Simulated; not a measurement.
A run of the program is set up as follows.

input.yaml

```yaml
crystal:
  lattice:
    - [1.31412834, 0.7587123509, 4.1117064147]
    - [-1.31412834, 0.7587123509, 4.1117064147]
    - [0.0, -1.5174247017, 4.1117064147]
  atoms:
    - { symbol: Rh, position: [0.5, 0.5, 0.5], spin: 0.15 }
    - { symbol: Ni, position: [0.0, 0.0, 0.0], spin: 0.25 }
hamiltonian:
  xc: pbesol
  pseudopotentials: { kind: paw }
magnetization:
  spin_polarized: true
  initial_magnetization: 0.4
  spin_locking: { lock_magnetization: hard }
kpoints:
  mp_grid: { grid: [10, 10, 10] }
scf:
  occupations: { method: fermi_dirac, width: 0.05 }
  lower_state_search: "off"
output:
  forces: true
  stress: true
  eigenvalues: true
  write_density: true
  write_potential: true
  elf: true
  volumetric_format: npy
```

Potentials or basis: built-in PAW.

The run is started by

```sh
$ dft run input.yaml --threads 2 --pin off --max-ram 5632MiB --backend cpu --events-out ev --progress --plain --runs-dir out
```

Problem. Estimate the pressure.

Solution. -3.5 GPa.

Stress tensor (GPa, compression positive):
```
-4.24  0.00  0.00
 0.00 -4.24  0.00
 0.00  0.00 -2.02
```

Caveat: the total moment is fixed, so each spin has its own Fermi level; the PAW data sets come from PBE, with cores solved anew for the run's functional, which leaves a small shift of forces and pressure; the thresholds are loose for stress.

The PBEsol single point behind this (2 atoms in its input) took 8.1 s (wall time) on 2 threads of Arm Neoverse V2, with a peak memory of 0.38 GiB. The host was shared with other jobs. The program was a development build.
